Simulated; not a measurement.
# GaP: symmetry broken, then relaxed

Aim: for GaP, break the symmetry and see whether a relaxation comes back.

Program: an electronic-structure code. Level of theory: DFT r2SCAN, scalar-relativistic, plane waves, PAW. These are calculated values, not measurements.

2 further runs of the same task are left out: 2 set aside as unsound or not needed.

## Step 1: The system as given

Symmetry: F-43m, No. 216, cubic system. Conventional cell: a = 5.451 Å, b = 5.451 Å, c = 5.451 Å, α = 90.00°, β = 90.00°, γ = 90.00°. Ga (site symmetry -43m) is surrounded by 4 P at 2.36 Å. P (site symmetry -43m) is surrounded by 4 Ga at 2.36 Å.

As a file:

```cif
data_structure
_symmetry_space_group_name_H-M 'P 1'
_symmetry_Int_Tables_number 1
_cell_length_a 3.8541
_cell_length_b 3.8541
_cell_length_c 5.4505
_cell_angle_alpha 90.000
_cell_angle_beta 90.000
_cell_angle_gamma 90.000
_cell_volume 80.96
loop_
_atom_site_label
_atom_site_type_symbol
_atom_site_fract_x
_atom_site_fract_y
_atom_site_fract_z
_atom_site_occupancy
Ga1 Ga 0.50000 0.50000 0.50000 1
Ga2 Ga 0.00000 0.00000 0.00000 1
P1 P 0.00000 0.50000 0.25000 1
P2 P 0.50000 0.00000 0.75000 1
```

It is built from the cell relaxed beforehand with the same method (20.24 Å³/atom).

## Step 2: Zero of energy

The cell is repeated 2 times, 4 atoms in all. The reference gives a free energy of -9100.9598 eV, pressure 0.05 GPa, largest force 0.000 eV/Å and gap on the mesh 1.89 eV. It was computed beforehand with the settings of the runs below.

## Step 3: The disturbance

All atoms moved at random, sigma 0.1 Å a component. Displacements in the unstrained cell, with the mean shift removed:

```
atom  ux (Å)  uy (Å)  uz (Å)
 Ga1  -0.017  -0.070   0.043
 Ga2   0.078   0.160   0.111
  P3  -0.084   0.068  -0.040
  P4   0.023  -0.159  -0.114
```

## Step 4: Single point of the disturbed structure

input.yaml reads:

```yaml
crystal:
  lattice:
    - [0.0, -2.72525, -2.72525]
    - [0.0, 2.72525, -2.72525]
    - [5.4505, 0.0, 0.0]
  atoms:
    - { symbol: Ga, position: [0.5048900923, 0.4793849685, 0.4969653081] }
    - { symbol: Ga, position: [-0.0497253637, 0.0089375039, 0.0142448801] }
    - { symbol: P, position: [-0.005140945, 0.5199327256, 0.2346330625] }
    - { symbol: P, position: [0.5499762164, -0.008255198, 0.7541567493] }
basis:
  ecutwfc: 500
kpoints:
  mp_grid: { grid: [6, 6, 4] }
hamiltonian:
  xc: r2scan
scf:
  occupations: { method: gaussian, width: 0.05 }
output:
  forces: true
  stress: true
  eigenvalues: true
```

On the command line:

```sh
$ dft run input.yaml --threads 2 --pin off --max-ram 5120MiB --backend cpu --events-out ev --progress --plain --runs-dir out
```

Output, shortened:

```text
Warning: RAYON_NUM_THREADS=2 ignored (pool sized by the plan → 2); use --threads N
[...]
Pseudopotentials: kind: paw
Pseudopotential: Ga, paw, valence charge 13, recommended cutoff 500 eV (meta_gga), Ga.paw
Pseudopotential: P, paw, valence charge 5, recommended cutoff 500 eV (meta_gga), P.paw
Functional definition: r2SCAN
[...]
Crystal: 4 atoms, lattice volume = 80.962 Å³
Basis set: ecut = 500 eV, 1999 PW (Γ), exchange–correlation on 120×120×160 points (64 copies of the dense FFT grid, shifted against one another)
Bands: 22, of which v1, the nominal top of the filled ones, is band 18 counted from 1 (17 counted from 0)
Symmetry: 1 space group operations
Space group: P1 (ITA 1), of the structure as read, at distance tolerance 4.3e-5 Å
k-points: 76 of 144 (time reversal used)
[...]
SCF iter   1: F=—  HF=-9100.161839 eV  |F-HF|=—  |Δ(HF+E_count)|=         —  Δρ=8.67e-3  dr2=3.42e-2  dr2_τ=1.75e-2  ethr=1.77e-3  ⟨swp⟩=6.3  Hψ=8628  notcnv=0
[...]
SCF iter   7: F=-9100.179803 eV  HF=-9100.179803 eV  |F-HF|=2.41e-8  |Δ(HF+E_count)|=   4.32e-7  Δρ=9.02e-6  dr2=8.90e-8  dr2_τ=1.21e-9  ethr=2.78e-10  ⟨swp⟩=5.6  Hψ=9062  notcnv=0
[...]
SCF converged after 7 iterations
Free energy (F): -9100.179803 eV
[...]
E sigma→0 (E₀):  -9100.179803 eV
Fermi energy:    7.771473 eV
[...]
--- Forces (eV/Å), atoms counted from 1 ---
  atom   1  Ga     0.25252473     0.31558692    -0.40733721
  atom   2  Ga     0.39865038    -1.70764861    -2.62811384
  atom   3  P      1.38182741    -0.91547114     0.33885194
  atom   4  P     -2.03302635     2.30753058     2.69659360
[...]
--- Stress (GPa, compression-positive) ---
        4.598765      -4.672371      -3.017858
       -4.672371       2.461454       0.567773
       -3.017858       0.567773       2.893576
  P = ⅓ Tr σ = 3.3179 GPa (33.179 kbar)
--- Band table (eV; the first three rows and the last of 76) ---
  k-point 0: bands = ["-8.5043", "-8.3660", "-8.3108", "-8.2483", "-8.2048", "-8.1585", "-8.0791", "-8.0761", "-8.0269", "-8.0109", "-6.1818", "-3.0745", "-0.1781", "3.8905", "4.2872", "6.4600", "6.7739", "7.2210", "8.6670", "8.9799", "9.3289", "10.9535"]
[...]
```

Wall time 6.9 s (2 threads of Intel Xeon 6975P-C (Granite Rapids), shared host); peak memory 0.58 GiB.

## Step 5: Relaxation of the disturbed structure

Changes to input.yaml since step 4:

```diff
@@ -22 +22,6 @@
   eigenvalues: true
+relax:
+  adjacent_minimum: "off"
+  f_tol: 0.01
+  max_steps: 80
+  cell: { stress_tol: 0.1 }
```

On the command line:

```sh
$ dft run input.yaml --threads 2 --pin off --max-ram 5120MiB --backend cpu --events-out ev --progress --plain --runs-dir out
```

Output:

```text
Warning: RAYON_NUM_THREADS=2 ignored (pool sized by the plan → 2); use --threads N
Engine: dft, x86_64-unknown-linux-gnu
[... 4 set-up lines as earlier in the session ...]
  parameter k0 = 0.174
  parameter k1 = 0.065
  parameter a1 = 4.9479
  exchange = r2scan_x(k0 = k0, k1 = k1, a1 = a1)
  correlation = r2scan_c
Crystal: 4 atoms, lattice volume = 80.962 Å³
Basis set: ecut = 500 eV, 1999 PW (Γ), exchange–correlation on 120×120×160 points (64 copies of the dense FFT grid, shifted against one another)
Bands: 22, of which v1, the nominal top of the filled ones, is band 18 counted from 1 (17 counted from 0)
[... 2 set-up lines as earlier in the session ...]
k-points: 76 of 144 (time reversal used)
Non-local potential: Ga, projectors of the file, l = 0: 2, l = 1: 2, l = 2: 3, l = 3: 1
Non-local potential: P, projectors of the file, l = 0: 2, l = 1: 2, l = 2: 2
PAW form: soft (Blöchl's): semilocal exchange-correlation on the pseudo side does not see the compensation charge
PAW frozen core: Ga, regenerated for the run's functional (the file was generated under x = pbe(κ = 0.804, μ = 0.2195149727645171), c = pbe(β = 0.06672455060314922))
PAW frozen core: P, regenerated for the run's functional (the file was generated under x = pbe(κ = 0.804, μ = 0.2195149727645171), c = pbe(β = 0.06672455060314922))
PAW one-centre angular grid: Ga, 590 points (default); XC on 160 Gauss nodes
PAW one-centre angular grid: P, 302 points (default); XC on 160 Gauss nodes
Initial density: superposition of atomic densities (neutral atoms: chi_scale 0, normalization atom), corrected by the library's trained network
Initial wavefunctions: pseudopotential atomic-orbital guess
Functional: x = r2scan, c = r2scan; τ floored in thin density (d = 2e-4 eV/Å³)
SCF iter   1: F=—  HF=-9100.161839 eV  |F-HF|=—  |Δ(HF+E_count)|=         —  Δρ=8.67e-3  dr2=3.42e-2  dr2_τ=1.75e-2  ethr=1.77e-3  ⟨swp⟩=6.3  Hψ=8628  notcnv=0
preconditioner: auto → Resta (q_TF=auto, 2.384 Å⁻¹)  ε∞=3.8  [insulator: Δε(μ)=1.047 eV  Ē_g=14.715 eV  σ=0.050 eV  W_gap=1.00  n_scr=20 (ndim 8)  ℏωp=24.8 eV  f_vac=0.010  D(μ)=0.00/eV (n_scr^D=0)  ε∞_Penn≈3.8]
SCF iter   2: F=—  HF=-9100.180743 eV  |F-HF|=—  |Δ(HF+E_count)|=   1.89e-2  Δρ=2.14e-3  dr2=2.40e-3  dr2_τ=1.77e-4  ethr=9.51e-5  ⟨swp⟩=2.7  Hψ=4072  notcnv=0
SCF iter   3: F=—  HF=-9100.179579 eV  |F-HF|=—  |Δ(HF+E_count)|=   1.16e-3  Δρ=1.95e-3  dr2=1.33e-3  dr2_τ=1.96e-5  ethr=6.65e-6  ⟨swp⟩=2.0  Hψ=3085  notcnv=0
SCF iter   4: F=—  HF=-9100.179794 eV  |F-HF|=—  |Δ(HF+E_count)|=   2.15e-4  Δρ=2.57e-4  dr2=3.57e-5  dr2_τ=1.56e-6  ethr=3.71e-6  ⟨swp⟩=2.1  Hψ=2259  notcnv=0
SCF iter   5: F=—  HF=-9100.179804 eV  |F-HF|=—  |Δ(HF+E_count)|=   9.33e-6  Δρ=8.28e-5  dr2=4.39e-6  dr2_τ=2.31e-7  ethr=9.92e-8  ⟨swp⟩=2.0  Hψ=3043  notcnv=0
SCF iter   6: F=—  HF=-9100.179803 eV  |F-HF|=—  |Δ(HF+E_count)|=   7.55e-7  Δρ=3.31e-5  dr2=8.96e-7  dr2_τ=5.13e-8  ethr=1.22e-8  ⟨swp⟩=2.0  Hψ=3064  notcnv=0
SCF iter   7: F=-9100.179803 eV  HF=-9100.179803 eV  |F-HF|=2.41e-8  |Δ(HF+E_count)|=   4.32e-7  Δρ=9.02e-6  dr2=8.90e-8  dr2_τ=1.21e-9  ethr=2.78e-10  ⟨swp⟩=5.6  Hψ=9063  notcnv=0
SCF 1 converged in 7 iterations: F = -9100.179803 eV  dr2 = 8.90e-8
relax step   1: F+E_penalty+E_count = -9100.17980338 eV  Δ(F+E_penalty+E_count) = +0.000e0 eV  max|allowed force component| = 2.697e0 eV/Å  Δτ_max = 0.0000 Å  P = +3.318 GPa  Ω = 80.962 Å³  (7 SCF iters, dr2 threshold 1.00e-7 eV, accepted)
Crystal: 4 atoms, lattice volume = 80.185 Å³
Basis set: ecut = 500 eV, 1993 PW (Γ), exchange–correlation on 120×120×160 points (64 copies of the dense FFT grid, shifted against one another)
Initial density: handed on by an earlier stage of this run
Initial wavefunctions: those handed on with the density
iter 1 solved again at ethr=3.25e-4 eV; its pass at ethr=3.10e-3 eV (dr2=1.17e-1 eV) is discarded
SCF iter   1: F=—  HF=-9100.713651 eV  |F-HF|=—  |Δ(HF+E_count)|=         —  Δρ=1.40e-2  dr2=1.19e-1  dr2_τ=1.61e-1  ethr=3.25e-4  ⟨swp⟩=1.7  Hψ=10949  notcnv=0
preconditioner: auto → Resta (q_TF=auto, 2.387 Å⁻¹)  ε∞=3.9  [insulator: Δε(μ)=1.646 eV  Ē_g=14.698 eV  σ=0.050 eV  W_gap=1.00  n_scr=20 (ndim 8)  ℏωp=24.9 eV  f_vac=0.006  D(μ)=0.00/eV (n_scr^D=0)  ε∞_Penn≈3.9]
SCF iter   2: F=—  HF=-9100.881830 eV  |F-HF|=—  |Δ(HF+E_count)|=   1.68e-1  Δρ=7.50e-3  dr2=2.64e-2  dr2_τ=3.85e-4  ethr=3.25e-4  ⟨swp⟩=4.2  Hψ=3878  notcnv=0
SCF iter   3: F=—  HF=-9100.885027 eV  |F-HF|=—  |Δ(HF+E_count)|=   3.20e-3  Δρ=2.02e-3  dr2=2.41e-3  dr2_τ=3.91e-5  ethr=7.33e-5  ⟨swp⟩=3.1  Hψ=3369  notcnv=0
SCF iter   4: F=—  HF=-9100.885928 eV  |F-HF|=—  |Δ(HF+E_count)|=   9.01e-4  Δρ=8.13e-4  dr2=3.29e-4  dr2_τ=4.91e-6  ethr=6.71e-6  ⟨swp⟩=2.0  Hψ=3139  notcnv=0
SCF iter   5: F=—  HF=-9100.885798 eV  |F-HF|=—  |Δ(HF+E_count)|=   1.30e-4  Δρ=2.90e-4  dr2=5.15e-5  dr2_τ=6.51e-7  ethr=9.15e-7  ⟨swp⟩=2.0  Hψ=3036  notcnv=0
SCF iter   6: F=—  HF=-9100.885827 eV  |F-HF|=—  |Δ(HF+E_count)|=   2.84e-5  Δρ=5.67e-5  dr2=2.53e-6  dr2_τ=9.70e-8  ethr=1.43e-7  ⟨swp⟩=2.0  Hψ=3021  notcnv=0
SCF iter   7: F=-9100.885829 eV  HF=-9100.885829 eV  |F-HF|=5.71e-9  |Δ(HF+E_count)|=   2.21e-6  Δρ=1.81e-5  dr2=2.29e-7  dr2_τ=5.11e-9  ethr=1.11e-9  ⟨swp⟩=8.0  Hψ=8768  notcnv=0
SCF 2 converged in 7 iterations: F = -9100.885829 eV  dr2 = 2.29e-7
relax step   2: F+E_penalty+E_count = -9100.88582886 eV  Δ(F+E_penalty+E_count) = -7.060e-1 eV  max|allowed force component| = 8.105e-1 eV/Å  Δτ_max = 0.1903 Å  P = +1.209 GPa  Ω = 80.185 Å³  energy of the carried Pulay correction = +2.103e-4 eV  (7 SCF iters, dr2 threshold 4.00e-7 eV, accepted)
Crystal: 4 atoms, lattice volume = 80.788 Å³
iter 1 solved again at ethr=6.73e-5 eV; its pass at ethr=3.10e-3 eV (dr2=2.42e-2 eV) is discarded
SCF iter   1: F=—  HF=-9100.873329 eV  |F-HF|=—  |Δ(HF+E_count)|=         —  Δρ=7.74e-3  dr2=2.42e-2  dr2_τ=5.46e-2  ethr=6.73e-5  ⟨swp⟩=2.0  Hψ=10353  notcnv=0
preconditioner: auto → Resta (q_TF=auto, 2.384 Å⁻¹)  ε∞=3.9  [insulator: Δε(μ)=1.873 eV  Ē_g=14.634 eV  σ=0.050 eV  W_gap=1.00  n_scr=20 (ndim 8)  ℏωp=24.8 eV  f_vac=0.009  D(μ)=0.00/eV (n_scr^D=0)  ε∞_Penn≈3.9]
SCF iter   2: F=—  HF=-9100.958002 eV  |F-HF|=—  |Δ(HF+E_count)|=   8.47e-2  Δρ=4.19e-3  dr2=4.91e-3  dr2_τ=5.53e-5  ethr=6.73e-5  ⟨swp⟩=3.2  Hψ=3649  notcnv=0
SCF iter   3: F=—  HF=-9100.959087 eV  |F-HF|=—  |Δ(HF+E_count)|=   1.09e-3  Δρ=1.34e-3  dr2=6.48e-4  dr2_τ=7.87e-6  ethr=1.36e-5  ⟨swp⟩=2.7  Hψ=3043  notcnv=0  defer=2
SCF iter   4: F=—  HF=-9100.959471 eV  |F-HF|=—  |Δ(HF+E_count)|=   3.84e-4  Δρ=2.76e-4  dr2=4.60e-5  dr2_τ=4.81e-7  ethr=1.80e-6  ⟨swp⟩=2.3  Hψ=3073  notcnv=0
SCF iter   5: F=—  HF=-9100.959466 eV  |F-HF|=—  |Δ(HF+E_count)|=   4.33e-6  Δρ=1.11e-4  dr2=1.08e-5  dr2_τ=1.02e-7  ethr=1.28e-7  ⟨swp⟩=2.0  Hψ=3039  notcnv=0
SCF iter   6: F=—  HF=-9100.959466 eV  |F-HF|=—  |Δ(HF+E_count)|=   2.11e-7  Δρ=3.07e-5  dr2=9.15e-7  dr2_τ=1.54e-8  ethr=2.99e-8  ⟨swp⟩=2.0  Hψ=3040  notcnv=0
SCF iter   7: F=-9100.959467 eV  HF=-9100.959467 eV  |F-HF|=3.42e-8  |Δ(HF+E_count)|=   8.34e-7  Δρ=9.06e-6  dr2=6.48e-8  dr2_τ=2.59e-9  ethr=1.11e-9  ⟨swp⟩=7.2  Hψ=8433  notcnv=0
SCF 3 converged in 7 iterations: F = -9100.959467 eV  dr2 = 6.48e-8
relax step   3: F+E_penalty+E_count = -9100.95946697 eV  Δ(F+E_penalty+E_count) = -7.364e-2 eV  max|allowed force component| = 1.413e-2 eV/Å  Δτ_max = 0.0842 Å  P = +0.241 GPa  Ω = 80.788 Å³  energy of the carried Pulay correction = +4.686e-5 eV  (7 SCF iters, dr2 threshold 4.00e-7 eV, accepted)
Crystal: 4 atoms, lattice volume = 80.995 Å³
iter 1 solved again at ethr=1.65e-7 eV; its pass at ethr=3.10e-3 eV (dr2=5.93e-5 eV) is discarded
SCF iter   1: F=—  HF=-9100.959550 eV  |F-HF|=—  |Δ(HF+E_count)|=         —  Δρ=3.79e-4  dr2=6.90e-5  dr2_τ=1.18e-4  ethr=1.65e-7  ⟨swp⟩=3.0  Hψ=9677  notcnv=0
preconditioner: auto → Resta (q_TF=auto, 2.383 Å⁻¹)  ε∞=3.9  [insulator: Δε(μ)=1.879 eV  Ē_g=14.607 eV  σ=0.050 eV  W_gap=1.00  n_scr=20 (ndim 8)  ℏωp=24.8 eV  f_vac=0.008  D(μ)=0.00/eV (n_scr^D=0)  ε∞_Penn≈3.9]
SCF iter   2: F=—  HF=-9100.959863 eV  |F-HF|=—  |Δ(HF+E_count)|=   3.13e-4  Δρ=2.30e-4  dr2=3.04e-5  dr2_τ=1.79e-7  ethr=1.65e-7  ⟨swp⟩=2.4  Hψ=3167  notcnv=0
SCF iter   3: F=—  HF=-9100.959862 eV  |F-HF|=—  |Δ(HF+E_count)|=   4.81e-7  Δρ=4.90e-5  dr2=2.07e-6  dr2_τ=1.17e-7  ethr=8.43e-8  ⟨swp⟩=2.0  Hψ=2271  notcnv=0
SCF iter   4: F=-9100.959863 eV  HF=-9100.959863 eV  |F-HF|=1.26e-7  |Δ(HF+E_count)|=   2.24e-7  Δρ=2.05e-5  dr2=2.23e-7  dr2_τ=3.44e-9  ethr=1.11e-9  ⟨swp⟩=7.7  Hψ=8470  notcnv=0
SCF 4 converged in 4 iterations: F = -9100.959863 eV  dr2 = 2.23e-7
relax step   4: F+E_penalty+E_count = -9100.95986253 eV  Δ(F+E_penalty+E_count) = -3.956e-4 eV  max|allowed force component| = 3.705e-4 eV/Å  Δτ_max = 0.0033 Å  P = +0.013 GPa  Ω = 80.995 Å³  energy of the carried Pulay correction = -9.035e-6 eV  (4 SCF iters, dr2 threshold 4.00e-7 eV, accepted)
Initial wavefunctions: pseudopotential atomic-orbital guess (no wavefunctions were taken with the density)
iter 1 solved again at ethr=6.58e-7 eV; its pass at ethr=3.10e-3 eV (dr2=2.37e-4 eV) is discarded
SCF iter   1: F=—  HF=-9100.959872 eV  |F-HF|=—  |Δ(HF+E_count)|=         —  Δρ=1.95e-5  dr2=2.15e-7  dr2_τ=4.24e-9  ethr=6.58e-7  ⟨swp⟩=3.2  Hψ=12805  notcnv=0
eigensolver tolerance schedule: the retry pair's looser diagonalisation over-reported the residual by 1103.23 of it (diagonalisation noise at 0.31 of the residual, at the tolerance the schedule requests for it); recorded, not acted on — ethr = c·dr2/N_el stays at c = 1.0e-1
preconditioner: auto → Resta (q_TF=auto, 2.383 Å⁻¹)  ε∞=3.9  [insulator: Δε(μ)=1.880 eV  Ē_g=14.607 eV  σ=0.050 eV  W_gap=1.00  n_scr=20 (ndim 8)  ℏωp=24.8 eV  f_vac=0.008  D(μ)=0.00/eV (n_scr^D=0)  ε∞_Penn≈3.9]
SCF iter   2: F=—  HF=-9100.959874 eV  |F-HF|=—  |Δ(HF+E_count)|=   1.66e-6  Δρ=9.66e-6  dr2=7.91e-8  dr2_τ=8.79e-10  ethr=5.96e-10  ⟨swp⟩=2.6  Hψ=3260  notcnv=0
SCF iter   3: F=—  HF=-9100.959874 eV  |F-HF|=—  |Δ(HF+E_count)|=   2.18e-8  Δρ=4.80e-6  dr2=1.83e-8  dr2_τ=1.58e-10  ethr=2.20e-10  ⟨swp⟩=2.4  Hψ=2480  notcnv=0
SCF iter   4: F=—  HF=-9100.959874 eV  |F-HF|=—  |Δ(HF+E_count)|=   8.22e-9  Δρ=8.44e-7  dr2=6.55e-10  dr2_τ=1.41e-11  ethr=5.09e-11  ⟨swp⟩=2.0  Hψ=2975  notcnv=0
SCF iter   5: F=-9100.959874 eV  HF=-9100.959874 eV  |F-HF|=7.28e-11  |Δ(HF+E_count)|=  2.49e-10  Δρ=2.38e-7  dr2=4.00e-11  dr2_τ=1.39e-12  ethr=1.00e-12  ⟨swp⟩=6.5  Hψ=7794  notcnv=0
SCF 5 converged in 5 iterations: F = -9100.959874 eV  dr2 = 4.00e-11
relax step   5: F+E_penalty+E_count = -9100.95987399 eV  Δ(F+E_penalty+E_count) = -1.146e-5 eV  max|allowed force component| = 3.667e-4 eV/Å  Δτ_max = 0.0000 Å  P = +0.014 GPa  Ω = 80.995 Å³  stress off target by 2.42e-2 GPa  SCF on the basis re-selected at this cell (its energy is not comparable with the rows above)  (5 SCF iters)
basis re-selected at this cell: Δ(F+E_penalty+E_count) = -1.146e-5 eV, ΔP = +0.001 GPa vs the last step (what re-selecting the basis moved, of the pressure what is left beyond the Pulay correction that the steps carried, after the strain that the cell walked since its last selection, with what the two solves' SCF thresholds leave and, on support functions, any second-order correction that the steps lacked; it is no measure of the basis error at this ecutwfc). This SCF's stress stands 2.42e-2 GPa from its target on what of the cell is left free (relax.cell.stress_tol is 1.00e-1 GPa) and its largest allowed force component is 3.67e-4 eV/Å (relax.f_tol is 1.00e-2 eV/Å): within both
SCF converged after 5 iterations
Free energy (F): -9100.959874 eV
Harris-Foulkes:  -9100.959874 eV  (|F-HF|=7.28e-11)
Internal energy: -9100.959874 eV  (E = F + TS)
E sigma→0 (E₀):  -9100.959874 eV
Fermi energy:    7.840793 eV
--- Per-component energies (eV) ---
  E_band       = -135.392298
  E_kinetic    = 370.957942
  E_local      = -4405.982065  (includes V_loc(G=0)·N_el)
  E_nonlocal   = 920.915953
  E_hartree    = 2041.208159
  E_xc         = -241.967905
  E_vxc        = -249.649958  (∫ρ·V_xc dr)
  E_paw        = -5159.675906  (= ΣΔE_a)
  E_vpaw       = -866.078970  (= ΣTr[D̂ρ^β])
  E_aug_tail   = -0.000094  (compensation charges beyond the density's cutoff)
  E_vtau       = 12.028913  (kinetic-family band-sum trace: ∫τ·v_τ [+ j·A + Jᵃ·Aᵃ] dr)
  E_ewald      = -2624.928134
  E_core_change = -1.487824  (= ΣΔE_core)
  E_smearing   = -0.000000  (= −TS)
  E_closure    = 0.000000  (closes the sum)
  Σ components = -9100.959874   (vs F -9100.959874, Δ=0.00e0)
--- Forces (eV/Å), atoms counted from 1 ---
  atom   1  Ga     0.00036662     0.00012637     0.00031749
  atom   2  Ga    -0.00000916    -0.00026657    -0.00023455
  atom   3  P     -0.00021081     0.00022622     0.00021838
  atom   4  P     -0.00014694    -0.00008613    -0.00030075
  max |Σ_I F_I| component: 5.58e-7 eV/Å
--- Stress (GPa, compression-positive) ---
        0.010814       0.000079      -0.000228
        0.000079       0.024216       0.000223
       -0.000228       0.000223       0.008354
  P = ⅓ Tr σ = 0.0145 GPa (0.145 kbar)
--- Band table (eV; the first three rows and the last of 76) ---
  k-point 0: bands = ["-8.2249", "-8.0942", "-8.0941", "-8.0931", "-8.0239", "-8.0239", "-8.0199", "-7.9821", "-7.9810", "-7.9577", "-6.1271", "-3.0273", "-0.0548", "4.0853", "4.0855", "6.8919", "6.8931", "6.9014", "8.7970", "8.9775", "9.2570", "11.0669"]
  k-point 1: bands = ["-8.2102", "-8.1194", "-8.0844", "-8.0843", "-8.0346", "-8.0346", "-8.0136", "-7.9864", "-7.9776", "-7.9611", "-5.8424", "-3.8606", "1.0924", "4.3593", "4.3596", "5.3843", "6.2185", "6.2194", "8.7811", "9.7124", "10.2052", "10.8322"]
  k-point 2: bands = ["-8.1699", "-8.1699", "-8.0600", "-8.0600", "-8.0599", "-8.0599", "-7.9992", "-7.9992", "-7.9693", "-7.9693", "-5.0360", "-5.0359", "3.1717", "3.1718", "5.1355", "5.1355", "5.1360", "5.1361", "9.3343", "9.3344", "11.0083", "11.0084"]
  k-point 75: bands = ["-8.2065", "-8.2065", "-8.0510", "-8.0510", "-8.0286", "-8.0286", "-7.9972", "-7.9972", "-7.9727", "-7.9727", "-2.9394", "-2.9394", "0.1558", "0.1559", "3.1854", "3.1854", "3.3537", "3.3538", "11.9374", "11.9375", "12.1998", "12.1998"]
--- Relaxed structure (4 steps of the walk, 4 accepted, 1 SCFs on fresh bases) ---
  F+E_penalty+E_count = -9100.95987399 eV   max|allowed force component| = 3.667e-4 eV/Å   (the final SCF, on the basis selected at the relaxed cell)
  cell:  # Å, volume = 80.9951 Å³
    - [-1.3386695227982288e-6, -2.7267343092836778, -2.727260825714845]
    - [3.5739007820143393e-7, 2.726723554398387, -2.7272500708295544]
    - [5.445792744281023, 1.6960596009996627e-6, 9.812794445967949e-7]
  atoms:
    - { symbol: Ga, position: [0.5000372005629153, 0.500001629754904, 0.49999600596995647] }
    - { symbol: Ga, position: [-3.759363389005383e-5, 3.923493593168213e-7, 2.448850206175875e-7] }
    - { symbol: P, position: [3.079560856544816e-5, 0.500000149191684, 0.2500022524397502] }
    - { symbol: P, position: [0.4999695974624094, -2.1712959470399085e-6, 0.7500014967052726] }
```

Run time: 36 s. Hardware: 2 threads of Intel Xeon 6975P-C (Granite Rapids), shared host; peak memory 0.6 GiB.

Relaxation path:

```
step  E - E(step 1) (eV/cell)  largest force component (eV/Å)  pressure (GPa)  volume (Å³)
   1                   0.0000                          2.6966            3.32        80.96
   2                  -0.7060                          0.8105            1.21        80.19
   3                  -0.7797                          0.0141            0.24        80.79
   4                  -0.7801                          0.0004            0.01        81.00
   5                  -0.7801                          0.0004            0.01        81.00
```

Step 1 is the start. Step 5 repeats the geometry before it on a plane-wave basis chosen anew for that cell, so its energy need not be comparable with the rows above.

|  | before | after | change |
| --- | --- | --- | --- |
| a (Å) | 3.854 | 3.857 | +0.1 % |
| b (Å) | 3.854 | 3.857 | +0.1 % |
| c (Å) | 5.450 | 5.446 | -0.1 % |
| γ (°) | 90.00 | 89.99 | 0.0 % |
| volume (Å³/atom) | 20.24 | 20.25 | 0.0 % |
| shortest distance (Å) | 2.096 | 2.360 | +12.6 % |
| space group (0.01 Å) | P1 | I-4m2 | changed |

## Step 6: Zero of energy

The reference gives a free energy of -4550.4829 eV, pressure 0.04 GPa, largest force 0.000 eV/Å and gap on the mesh 1.89 eV. It was computed beforehand with the settings of the runs below.

## Step 7: The disturbance

All atoms moved at random, sigma 0.02 Å a component. Displacements in the unstrained cell, with the mean shift removed:

```
atom  ux (Å)  uy (Å)  uz (Å)
 Ga1  -0.007   0.008   0.012
  P2   0.007  -0.008  -0.012
```

(Continued in part 2 of 2.)
